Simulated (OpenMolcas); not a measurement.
# Ir⁶⁺ among point charges: CASSCF and CASPT2 levels and susceptibility, part 2 of 2

How does a field of 6 point charges split the states of Ir⁶⁺, and what χT follows?

OpenMolcas 26.06; ANO-RCC-VDZP, DKH2, active space 3 electrons in 5 orbitals (5d), orbitals: per spin and parity. Surroundings: 6 point charges of -1.7 e arranged as a trigonal prism (D3h), 1.84 Å from the ion, with a polar angle of 51.1° against the regular 49.1°. Earlier steps stand in the parts before.

**8. What came out**

What follows sums up all 2 parts.

| quantity | value |
| --- | --- |
| method | SS-CASPT2, IPEA 0.25, imaginary shift 0.1 (closed shells correlated: 4f 5s 5p) |
| spin-free ground state | 4A2, 1-fold in its orbital part |
| first state of the same spin within the active space | 4E at 4960 cm⁻¹ |
| lowest level | 2-fold E1/2, g = 0.14, 0.14, 1.37 |
| next level | 3178.9 cm⁻¹ |
| χT at 300 K | 0.08 cm³ K/mol |
| effective moment at 300 K | 0.82 μB |

Cost by method:

```
                                                 method  time of its own steps  time with the reference
                                              A. CASSCF                   10 s                     10 s
B. SS-CASPT2, IPEA 0.25, imaginary shift 0.1, +4f 5s 5p                   10 s                     21 s
```

Times are of one thread on a shared host.

The spin-free ground state (4A2) comes to 94 % from free-ion F terms and keeps the highest spin of the shell. χT at 300 K is 0.08, against 1.88 cm³ K/mol for the spin alone, so spin-orbit coupling lowers it. CASPT2 does not keep the components of a term degenerate, and the means are used. The field of point charges can differ much from that of real complexes. Point charges carry no covalency, so the field is a model and not that of real ligands.

Timing: two timed runs behind this needed 10 s of wall time each, on one thread (processor not recorded). Launch command: `OMP_NUM_THREADS=1 MOLCAS_MEM=1689 MOLCAS_PROJECT=a pymolcas a.inp > a.log`.
